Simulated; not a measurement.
# BaTiO3: a test of stability by relaxation, part 2 of 3

Aim: for BaTiO3, disturb the structure and relax it again and break the symmetry and see whether a relaxation comes back.

DFT PBE, scalar-relativistic, plane waves, PAW.

## (7) Relaxation of the disturbed structure

input.yaml

```yaml
crystal:
  lattice:
    - [3.9853536568, 0.0, 0.0]
    - [0.0, 3.9853536568, 0.0]
    - [0.0, 0.0, 4.2018072328]
  atoms:
    - { symbol: Ba, position: [0.0159532493, 0.0113726528, 0.9695169683] }
    - { symbol: Ti, position: [0.4669206082, 0.5328051803, 0.4911769924] }
    - { symbol: O, position: [0.4991361352, 0.5001896337, 0.0403711355] }
    - { symbol: O, position: [0.5265222225, -0.0045164896, 0.543969038] }
    - { symbol: O, position: [-0.0085322152, 0.4601490227, 0.4829658659] }
basis:
  ecutwfc: 420
kpoints:
  mp_grid: { grid: [6, 6, 6] }
hamiltonian:
  xc: pbe
scf:
  occupations: { method: gaussian, width: 0.05 }
output:
  forces: true
  stress: true
  eigenvalues: true
relax:
  adjacent_minimum: "off"
  f_tol: 0.01
  max_steps: 80
  cell: { stress_tol: 0.1 }
```

Run with:

```bash
$ dft run input.yaml --threads 1 --pin off --max-ram 2560MiB --backend cpu --events-out ev --progress --plain --runs-dir out
```

Standard output:

```text
Warning: RAYON_NUM_THREADS=1 ignored (pool sized by the plan → 1); use --threads N
Engine: dft, x86_64-unknown-linux-gnu
Pseudopotentials: kind: paw
Pseudopotential: Ba, paw, valence charge 10, recommended cutoff 420 eV (normal), Ba.paw
Pseudopotential: Ti, paw, valence charge 12, recommended cutoff 420 eV (normal), Ti.paw
Pseudopotential: O, paw, valence charge 6, recommended cutoff 420 eV (normal), O.paw
Functional definition: PBE
  parameter kappa = 0.804
  parameter beta = 0.06672455060314922
  exchange = pbe_x(kappa = kappa, mu = beta*pi^2/3)
  correlation = pbe_c(beta = beta)
Crystal: 5 atoms, lattice volume = 66.737 Å³
Basis set: ecut = 420 eV, 1303 PW (Γ), exchange–correlation on 54×54×60 points (8 copies of the dense FFT grid, shifted against one another)
Bands: 25, of which v1, the nominal top of the filled ones, is band 20 counted from 1 (19 counted from 0)
Symmetry: 1 space group operations
Space group: P1 (ITA 1), of the structure as read, at distance tolerance 4.1e-5 Å
k-points: 112 of 216 (time reversal used)
Non-local potential: Ba, projectors of the file, l = 0: 3, l = 1: 2, l = 2: 2, l = 3: 2
Non-local potential: Ti, projectors of the file, l = 0: 3, l = 1: 2, l = 2: 3, l = 3: 1
Non-local potential: O, projectors of the file, l = 0: 2, l = 1: 2, l = 2: 1
PAW form: soft (Blöchl's): semilocal exchange-correlation on the pseudo side does not see the compensation charge
PAW one-centre angular grid: Ba, 194 points (default); XC on 64 Gauss nodes
PAW one-centre angular grid: Ti, 590 points (default); XC on 64 Gauss nodes
PAW one-centre angular grid: O, 110 points (default); XC on 64 Gauss nodes
Initial density: superposition of atomic densities (neutral atoms: chi_scale 0, normalization atom), corrected by the library's trained network
Initial wavefunctions: pseudopotential atomic-orbital guess
Functional: x = pbe(κ = 0.804, μ = 0.2195149727645171), c = pbe(β = 0.06672455060314922)
SCF iter   1: F=—  HF=-10159.233864 eV  |F-HF|=—  |Δ(HF+E_count)|=         —  Δρ=1.71e-3  dr2=1.45e-3  ethr=1.77e-3  ⟨swp⟩=6.1  Hψ=14011  notcnv=0
preconditioner: auto → Resta (q_TF=auto, 2.505 Å⁻¹)  ε∞=5.7  [insulator: Δε(μ)=2.285 eV  Ē_g=11.812 eV  σ=0.050 eV  W_gap=1.00  n_scr=18 (ndim 8)  ℏωp=25.7 eV  f_vac=0.000  D(μ)=0.00/eV (n_scr^D=0)  ε∞_Penn≈5.7]
SCF iter   2: F=—  HF=-10159.234295 eV  |F-HF|=—  |Δ(HF+E_count)|=   4.30e-4  Δρ=8.67e-4  dr2=3.68e-4  ethr=3.62e-6  ⟨swp⟩=2.1  Hψ=5584  notcnv=0
SCF iter   3: F=—  HF=-10159.234516 eV  |F-HF|=—  |Δ(HF+E_count)|=   2.21e-4  Δρ=1.26e-4  dr2=1.38e-5  ethr=9.21e-7  ⟨swp⟩=2.8  Hψ=4880  notcnv=0
SCF iter   4: F=—  HF=-10159.234648 eV  |F-HF|=—  |Δ(HF+E_count)|=   1.32e-4  Δρ=4.21e-5  dr2=1.07e-6  ethr=3.45e-8  ⟨swp⟩=2.0  Hψ=4841  notcnv=0
SCF iter   5: F=—  HF=-10159.234649 eV  |F-HF|=—  |Δ(HF+E_count)|=   2.37e-7  Δρ=1.82e-5  dr2=2.03e-7  ethr=2.69e-9  ⟨swp⟩=2.2  Hψ=4523  notcnv=0
SCF iter   6: F=-10159.234649 eV  HF=-10159.234649 eV  |F-HF|=2.12e-9  |Δ(HF+E_count)|=   3.92e-9  Δρ=4.81e-6  dr2=1.60e-8  ethr=2.50e-10  ⟨swp⟩=8.7  Hψ=14130  notcnv=0
SCF 1 converged in 6 iterations: F = -10159.234649 eV  dr2 = 1.60e-8
relax step   1: F+E_penalty+E_count = -10159.23464855 eV  Δ(F+E_penalty+E_count) = +0.000e0 eV  max|allowed force component| = 1.273e0 eV/Å  Δτ_max = 0.0000 Å  P = +0.221 GPa  Ω = 66.737 Å³  (6 SCF iters, dr2 threshold 1.00e-7 eV, accepted)
Crystal: 5 atoms, lattice volume = 67.652 Å³
Basis set: ecut = 420 eV, 1325 PW (Γ), exchange–correlation on 54×54×60 points (8 copies of the dense FFT grid, shifted against one another)
Initial density: handed on by an earlier stage of this run
Initial wavefunctions: those handed on with the density
iter 1 solved again at ethr=7.06e-4 eV; its pass at ethr=3.10e-3 eV (dr2=2.82e-1 eV) is discarded
SCF iter   1: F=—  HF=-10159.621388 eV  |F-HF|=—  |Δ(HF+E_count)|=         —  Δρ=1.96e-2  dr2=2.85e-1  ethr=7.06e-4  ⟨swp⟩=1.0  Hψ=15219  notcnv=0
preconditioner: auto → Resta (q_TF=auto, 2.500 Å⁻¹)  ε∞=5.7  [insulator: Δε(μ)=2.148 eV  Ē_g=11.840 eV  σ=0.050 eV  W_gap=1.00  n_scr=18 (ndim 8)  ℏωp=25.5 eV  f_vac=0.000  D(μ)=0.00/eV (n_scr^D=0)  ε∞_Penn≈5.7]
SCF iter   2: F=—  HF=-10159.560614 eV  |F-HF|=—  |Δ(HF+E_count)|=   6.08e-2  Δρ=9.85e-3  dr2=8.21e-2  ethr=7.06e-4  ⟨swp⟩=3.0  Hψ=4700  notcnv=0
SCF iter   3: F=—  HF=-10159.537788 eV  |F-HF|=—  |Δ(HF+E_count)|=   2.28e-2  Δρ=1.58e-3  dr2=1.99e-3  ethr=2.05e-4  ⟨swp⟩=2.1  Hψ=4722  notcnv=0
SCF iter   4: F=—  HF=-10159.537711 eV  |F-HF|=—  |Δ(HF+E_count)|=   7.69e-5  Δρ=5.57e-4  dr2=1.80e-4  ethr=4.98e-6  ⟨swp⟩=2.0  Hψ=5000  notcnv=0
SCF iter   5: F=—  HF=-10159.537543 eV  |F-HF|=—  |Δ(HF+E_count)|=   1.68e-4  Δρ=1.54e-4  dr2=9.82e-6  ethr=4.49e-7  ⟨swp⟩=2.3  Hψ=4477  notcnv=0
SCF iter   6: F=—  HF=-10159.537549 eV  |F-HF|=—  |Δ(HF+E_count)|=   6.31e-6  Δρ=4.37e-5  dr2=7.92e-7  ethr=2.45e-8  ⟨swp⟩=2.0  Hψ=4999  notcnv=0
SCF iter   7: F=-10159.537549 eV  HF=-10159.537549 eV  |F-HF|=3.07e-8  |Δ(HF+E_count)|=   5.57e-7  Δρ=8.12e-6  dr2=3.34e-8  ethr=1.25e-9  ⟨swp⟩=6.7  Hψ=13715  notcnv=0
SCF 2 converged in 7 iterations: F = -10159.537549 eV  dr2 = 3.34e-8
relax step   2: F+E_penalty+E_count = -10159.53754949 eV  Δ(F+E_penalty+E_count) = -3.029e-1 eV  max|allowed force component| = 7.913e-1 eV/Å  Δτ_max = 0.1936 Å  P = -2.033 GPa  Ω = 67.652 Å³  energy of the carried Pulay correction = -3.033e-3 eV  (7 SCF iters, dr2 threshold 5.00e-7 eV, accepted)
Crystal: 5 atoms, lattice volume = 66.783 Å³
Basis set: ecut = 420 eV, 1307 PW (Γ), exchange–correlation on 54×54×60 points (8 copies of the dense FFT grid, shifted against one another)
iter 1 solved again at ethr=1.86e-5 eV; its pass at ethr=3.10e-3 eV (dr2=7.45e-3 eV) is discarded
SCF iter   1: F=—  HF=-10159.593915 eV  |F-HF|=—  |Δ(HF+E_count)|=         —  Δρ=3.67e-3  dr2=7.64e-3  ethr=1.86e-5  ⟨swp⟩=1.0  Hψ=14310  notcnv=0
preconditioner: auto → Resta (q_TF=auto, 2.505 Å⁻¹)  ε∞=5.6  [insulator: Δε(μ)=2.351 eV  Ē_g=12.018 eV  σ=0.050 eV  W_gap=1.00  n_scr=18 (ndim 8)  ℏωp=25.7 eV  f_vac=0.000  D(μ)=0.00/eV (n_scr^D=0)  ε∞_Penn≈5.6]
SCF iter   2: F=—  HF=-10159.592628 eV  |F-HF|=—  |Δ(HF+E_count)|=   1.29e-3  Δρ=1.84e-3  dr2=2.17e-3  ethr=1.86e-5  ⟨swp⟩=2.1  Hψ=4306  notcnv=0
SCF iter   3: F=—  HF=-10159.592248 eV  |F-HF|=—  |Δ(HF+E_count)|=   3.80e-4  Δρ=4.27e-4  dr2=1.33e-4  ethr=5.43e-6  ⟨swp⟩=2.0  Hψ=4148  notcnv=0
SCF iter   4: F=—  HF=-10159.592053 eV  |F-HF|=—  |Δ(HF+E_count)|=   1.95e-4  Δρ=1.15e-4  dr2=7.11e-6  ethr=3.33e-7  ⟨swp⟩=2.1  Hψ=4891  notcnv=0
iter 5 did not close the SCF: its close was put off for the readings that it lacked (scf_convergence_deferred on its scf_iter line)
SCF iter   5: F=-10159.592057 eV  HF=-10159.592056 eV  |F-HF|=1.36e-7  |Δ(HF+E_count)|=   3.58e-6  Δρ=2.76e-5  dr2=3.66e-7  ethr=1.78e-8  ⟨swp⟩=2.2  Hψ=4444  notcnv=0
SCF iter   6: F=-10159.592057 eV  HF=-10159.592057 eV  |F-HF|=8.43e-9  |Δ(HF+E_count)|=   2.32e-7  Δρ=8.31e-6  dr2=3.56e-8  ethr=9.15e-10  ⟨swp⟩=4.0  Hψ=11253  notcnv=0
SCF 3 converged in 6 iterations: F = -10159.592057 eV  dr2 = 3.56e-8
relax step   3: F+E_penalty+E_count = -10159.59205669 eV  Δ(F+E_penalty+E_count) = -5.451e-2 eV  max|allowed force component| = 4.781e-1 eV/Å  Δτ_max = 0.0358 Å  P = +0.211 GPa  Ω = 66.783 Å³  energy of the carried Pulay correction = -1.522e-4 eV  (6 SCF iters, dr2 threshold 5.00e-7 eV, accepted)
[... 12 lines left out ...]
relax step   4: F+E_penalty+E_count = -10159.62320061 eV  Δ(F+E_penalty+E_count) = -3.114e-2 eV  max|allowed force component| = 1.798e-1 eV/Å  Δτ_max = 0.0422 Å  P = +0.340 GPa  Ω = 66.863 Å³  energy of the carried Pulay correction = -4.200e-4 eV  (6 SCF iters, dr2 threshold 5.00e-7 eV, accepted)
[... 12 lines left out ...]
relax step   5: F+E_penalty+E_count = -10159.62774100 eV  Δ(F+E_penalty+E_count) = -4.540e-3 eV  max|allowed force component| = 7.259e-2 eV/Å  Δτ_max = 0.0331 Å  P = +0.118 GPa  Ω = 67.093 Å³  energy of the carried Pulay correction = -1.183e-3 eV  (6 SCF iters, dr2 threshold 5.00e-7 eV, accepted)
[... 12 lines left out ...]
relax step   6: F+E_penalty+E_count = -10159.62949972 eV  Δ(F+E_penalty+E_count) = -1.759e-3 eV  max|allowed force component| = 5.144e-3 eV/Å  Δτ_max = 0.0142 Å  P = -0.004 GPa  Ω = 66.945 Å³  energy of the carried Pulay correction = -6.908e-4 eV  (6 SCF iters, dr2 threshold 3.29e-7 eV, accepted)
[... 11 lines left out ...]
relax step   7: F+E_penalty+E_count = -10159.63185910 eV  Δ(F+E_penalty+E_count) = -2.359e-3 eV  max|allowed force component| = 5.110e-3 eV/Å  Δτ_max = 0.0000 Å  P = +0.040 GPa  Ω = 66.945 Å³  stress off target by 1.47e-1 GPa  SCF on the basis re-selected at this cell (its energy is not comparable with the rows above)  (6 SCF iters)
[... 13 lines left out ...]
relax step   8: F+E_penalty+E_count = -10159.63227622 eV  Δ(F+E_penalty+E_count) = -4.171e-4 eV  max|allowed force component| = 2.759e-3 eV/Å  Δτ_max = 0.0127 Å  P = +0.001 GPa  Ω = 66.937 Å³  energy of the carried Pulay correction = +3.547e-5 eV  (6 SCF iters, dr2 threshold 5.38e-8 eV, accepted)
Basis set: ecut = 420 eV, 1335 PW (Γ), exchange–correlation on 60×60×60 points (8 copies of the dense FFT grid, shifted against one another)
iter 1 solved again at ethr=2.50e-8 eV; its pass at ethr=3.10e-3 eV (dr2=9.99e-6 eV) is discarded
SCF iter   1: F=—  HF=-10159.632141 eV  |F-HF|=—  |Δ(HF+E_count)|=         —  Δρ=7.46e-5  dr2=1.97e-7  ethr=2.50e-8  ⟨swp⟩=3.2  Hψ=22523  notcnv=0
preconditioner: auto → Resta (q_TF=auto, 2.504 Å⁻¹)  ε∞=5.5  [insulator: Δε(μ)=2.583 eV  Ē_g=12.051 eV  σ=0.050 eV  W_gap=1.00  n_scr=18 (ndim 8)  ℏωp=25.7 eV  f_vac=0.000  D(μ)=0.00/eV (n_scr^D=0)  ε∞_Penn≈5.5]
SCF iter   2: F=—  HF=-10159.632316 eV  |F-HF|=—  |Δ(HF+E_count)|=   1.75e-4  Δρ=3.79e-5  dr2=4.86e-8  ethr=4.92e-10  ⟨swp⟩=2.9  Hψ=5161  notcnv=0
SCF iter   3: F=—  HF=-10159.632322 eV  |F-HF|=—  |Δ(HF+E_count)|=   6.22e-6  Δρ=4.43e-6  dr2=1.29e-9  ethr=1.22e-10  ⟨swp⟩=2.0  Hψ=4519  notcnv=0
iter 4 did not close the SCF: its close was put off for the readings that it lacked (scf_convergence_deferred on its scf_iter line)
SCF iter   4: F=-10159.632322 eV  HF=-10159.632322 eV  |F-HF|=3.04e-10  |Δ(HF+E_count)|=   6.54e-8  Δρ=9.94e-7  dr2=1.66e-10  ethr=3.22e-12  ⟨swp⟩=2.0  Hψ=4980  notcnv=0
iter 5 did not close the SCF: its close was put off for the readings that it lacked (scf_convergence_deferred on its scf_iter line)
SCF iter   5: F=-10159.632322 eV  HF=-10159.632322 eV  |F-HF|=5.46e-11  |Δ(HF+E_count)|=  2.69e-10  Δρ=4.25e-7  dr2=3.79e-11  ethr=1.00e-12  ⟨swp⟩=1.1  Hψ=2806  notcnv=0
SCF iter   6: F=-10159.632322 eV  HF=-10159.632322 eV  |F-HF|=1.82e-12  |Δ(HF+E_count)|=  6.18e-11  Δρ=6.57e-8  dr2=1.63e-12  ethr=1.00e-12  ⟨swp⟩=4.0  Hψ=8921  notcnv=0
SCF 9 converged in 6 iterations: F = -10159.632322 eV  dr2 = 1.63e-12
relax step   9: F+E_penalty+E_count = -10159.63232242 eV  Δ(F+E_penalty+E_count) = -4.621e-5 eV  max|allowed force component| = 2.730e-3 eV/Å  Δτ_max = 0.0000 Å  P = +0.003 GPa  Ω = 66.937 Å³  stress off target by 6.57e-2 GPa  SCF on the basis re-selected at this cell (its energy is not comparable with the rows above)  (6 SCF iters)
basis re-selected at this cell: Δ(F+E_penalty+E_count) = -4.621e-5 eV, ΔP = +0.001 GPa vs the last step (what re-selecting the basis moved, of the pressure what is left beyond the Pulay correction that the steps carried, after the strain that the cell walked since its last selection, with what the two solves' SCF thresholds leave and, on support functions, any second-order correction that the steps lacked; it is no measure of the basis error at this ecutwfc). The dense FFT grid was sized anew with the basis: this SCF ran on 30×30×30 points, the steps before it on 27×30×30, so part of this shift can come from that change (see relax.cell in the input reference). This SCF's stress stands 6.57e-2 GPa from its target on what of the cell is left free (relax.cell.stress_tol is 1.00e-1 GPa) and its largest allowed force component is 2.73e-3 eV/Å (relax.f_tol is 1.00e-2 eV/Å): within both
SCF converged after 6 iterations
Free energy (F): -10159.632322 eV
Harris-Foulkes:  -10159.632322 eV  (|F-HF|=1.82e-12)
Internal energy: -10159.632322 eV  (E = F + TS)
E sigma→0 (E₀):  -10159.632322 eV
Fermi energy:    10.941212 eV
--- Per-component energies (eV) ---
  E_band       = -162.897759
  E_kinetic    = 968.671955
  E_local      = -2183.368058  (includes V_loc(G=0)·N_el)
  E_nonlocal   = 203.920808
  E_hartree    = 851.259491
  E_xc         = -490.841571
  E_vxc        = -545.242681  (∫ρ·V_xc dr)
  E_paw        = -6744.753580  (= ΣΔE_a)
  E_vpaw       = -309.406131  (= ΣTr[D̂ρ^β])
  E_aug_tail   = 0.007378  (compensation charges beyond the density's cutoff)
  E_ewald      = -2764.528745
  E_smearing   = -0.000000  (= −TS)
  E_closure    = 0.000000  (closes the sum)
  Σ components = -10159.632322   (vs F -10159.632322, Δ=0.00e0)
--- Forces (eV/Å), atoms counted from 1 ---
  atom   1  Ba     0.00034365    -0.00062465     0.00272990
  atom   2  Ti     0.00131309    -0.00099177     0.00194524
  atom   3  O     -0.00032149    -0.00010988    -0.00166401
  atom   4  O     -0.00117727     0.00102685    -0.00155894
  atom   5  O     -0.00016021     0.00070248    -0.00145353
  max |Σ_I F_I| component: 3.03e-6 eV/Å
--- Stress (GPa, compression-positive) ---
        0.054831      -0.023512      -0.002508
       -0.023512       0.012307       0.011778
       -0.002508       0.011778      -0.058858
  P = ⅓ Tr σ = 0.0028 GPa (0.028 kbar)
--- Band table (eV; the first three rows and the last of 112) ---
  k-point 0: bands = ["-46.5684", "-22.8463", "-22.8342", "-22.8269", "-15.1016", "-7.0265", "-6.3724", "-6.3569", "-0.2822", "-0.2725", "-0.2662", "7.4693", "7.4805", "7.4871", "8.2615", "8.2800", "8.6266", "8.9774", "9.1217", "9.1283", "12.2328", "12.2969", "12.4558", "14.1831", "14.1933"]
  k-point 1: bands = ["-46.5682", "-22.8565", "-22.8338", "-22.8265", "-15.0788", "-7.0378", "-6.3593", "-6.3494", "-0.2406", "-0.2339", "-0.1935", "7.0519", "7.4164", "7.4305", "8.0471", "8.0737", "8.4620", "8.6611", "9.0527", "9.0703", "12.2678", "12.5876", "12.6109", "14.1810", "14.7342"]
  k-point 2: bands = ["-46.5679", "-22.8767", "-22.8330", "-22.8257", "-15.0326", "-7.1251", "-6.3361", "-6.2533", "-0.1754", "-0.1661", "-0.0189", "6.2958", "7.2232", "7.2398", "7.7590", "7.7849", "8.1508", "8.2551", "8.7924", "8.9026", "12.3481", "13.0940", "13.2231", "14.1658", "15.4032"]
  k-point 111: bands = ["-46.5663", "-22.8819", "-22.8725", "-22.8667", "-14.8873", "-6.2329", "-6.2010", "-6.1850", "-0.9061", "-0.8922", "-0.8665", "5.4859", "6.2077", "6.2198", "7.2969", "7.3156", "7.3717", "9.5755", "9.6018", "9.6496", "13.8411", "14.0462", "14.0710", "16.0766", "16.1223"]
--- Relaxed structure (7 steps of the walk, 7 accepted, 2 SCFs on fresh bases) ---
  F+E_penalty+E_count = -10159.63232242 eV   max|allowed force component| = 2.730e-3 eV/Å   (the final SCF, on the basis selected at the relaxed cell)
  cell:  # Å, volume = 66.9373 Å³
    - [4.044421063378805, -0.00911416242171764, 0.010689861803337291]
    - [-0.00911416242171764, 4.057417991316041, -0.011845906514791883]
    - [0.011270452389151463, -0.01248928450502706, 4.079164183477235]
  atoms:
    - { symbol: Ba, position: [-0.008273276373325799, 0.0091173314543637, 0.9950039599265391] }
    - { symbol: Ti, position: [0.47838522460090477, 0.5232064999161514, 0.47996077417118194] }
    - { symbol: O, position: [0.5064045440663385, 0.49335510459084686, 0.02563344267522287] }
    - { symbol: O, position: [0.507163275152554, -0.017761653836479402, 0.5134479817587833] }
    - { symbol: O, position: [0.01632023255352884, 0.49208271777511753, 0.513953841568273] }
```

Wall time 2.6 min (1 thread of Intel Xeon Platinum 8488C (Sapphire Rapids), shared host); peak memory 0.49 GiB.

Step by step:

| step | E - E(step 1) (eV/cell) | largest force component (eV/Å) | pressure (GPa) | volume (Å³) |
| --- | --- | --- | --- | --- |
| 1 | 0.0000 | 1.2728 | 0.22 | 66.74 |
| 2 | -0.3029 | 0.7913 | -2.03 | 67.65 |
| 3 | -0.3574 | 0.4781 | 0.21 | 66.78 |
| 4 | -0.3886 | 0.1798 | 0.34 | 66.86 |
| 5 | -0.3931 | 0.0726 | 0.12 | 67.09 |
| 6 | -0.3949 | 0.0051 | 0.00 | 66.94 |
| 7 | -0.3972 | 0.0051 | 0.04 | 66.94 |
| 8 | -0.3976 | 0.0028 | 0.00 | 66.94 |
| 9 | -0.3977 | 0.0027 | 0.00 | 66.94 |

Step 1 is the start. Steps 7, 9 each repeat the geometry before them on a plane-wave basis chosen anew, so the energy can jump there without any move.

|  | before | after | change |
| --- | --- | --- | --- |
| a (Å) | 3.985 | 4.044 | +1.5 % |
| b (Å) | 3.985 | 4.057 | +1.8 % |
| c (Å) | 4.202 | 4.079 | -2.9 % |
| α (°) | 90.00 | 90.34 | +0.4 % |
| β (°) | 90.00 | 89.69 | -0.3 % |
| γ (°) | 90.00 | 90.26 | +0.3 % |
| volume (Å³/atom) | 13.35 | 13.39 | +0.3 % |
| shortest distance (Å) | 1.872 | 1.859 | -0.7 % |
| space group (0.01 Å) | P1 | P1 | same |

(Part 2 of 3 ends here.)
